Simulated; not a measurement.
Crystal: HfTaCN.

```
CELL_PARAMETERS angstrom
1.59696 0.92200 5.23866
-1.59696 0.92200 5.23866
0.00000 -1.84401 5.23866
ATOMIC_POSITIONS crystal
Ta 0.25366 0.25366 0.25366
Hf 0.74708 0.74708 0.74708
N 0.50174 0.50174 0.50174
C 0.99753 0.99753 0.99753
```

The cell comes from a database or a generator and needn't be the stable form of this composition.

| Quantity | Value |
| --- | --- |
| Program | unnamed code |
| Task | single point |
| Functional | PBE |
| Potentials or basis | built-in PAW |
| Cutoff | 420 eV (not typed: the program's choice for these potentials) |
| k mesh | 10 × 10 × 10 |
| Occupations | fermi-dirac, width 0.05 eV |
| Spin | no spin polarisation |

On this cell: pressure -0.2 GPa; largest force 0.119 eV/Å; band gap on the k mesh none (metal or under the smearing width).

The same run follows on a disturbed copy (atoms moved at random, drawn with an rms of 0.05 Å):

```
Ta Hf N C
1.0
     1.59696    0.92200    5.23866
    -1.59696    0.92200    5.23866
     0.00000   -1.84401    5.23866
Ta Hf N C
1 1 1 1
Direct
  0.24753 0.26063 0.24985
  0.75414 0.74387 0.74482
  0.49578 0.48989 0.51518
  0.98362 0.01026 0.99764
```

Q: What changes?

A: The energy (extrapolated to zero smearing) moves by +8.5 meV/atom; pressure -0.1 GPa; largest force 0.695 eV/Å; band gap on the k mesh none (metal or under the smearing width).

Forces in eV/Å, atoms in the order of the input:
```
Ta  -0.113 -0.253  0.072
Hf  -0.418 -0.239 -0.299
N   -0.159  0.443  0.301
C    0.689  0.049 -0.074
```

Stress tensor (GPa, compression positive):
```
-0.03 -0.32 -0.67
-0.32 -0.43  0.12
-0.67  0.12  0.11
```

Of two timed runs behind this (PBE single point; inputs of 4 atoms), the shorter took 6.4 s of wall time and the longer 37 s, on 2 threads of Intel Xeon at 2.7 GHz. Launch command: `dft run input.yaml --threads 2 --pin off --max-ram 5120MiB --backend cpu --events-out ev --progress --plain --runs-dir out`. The hosts were shared, and the program was a development build.
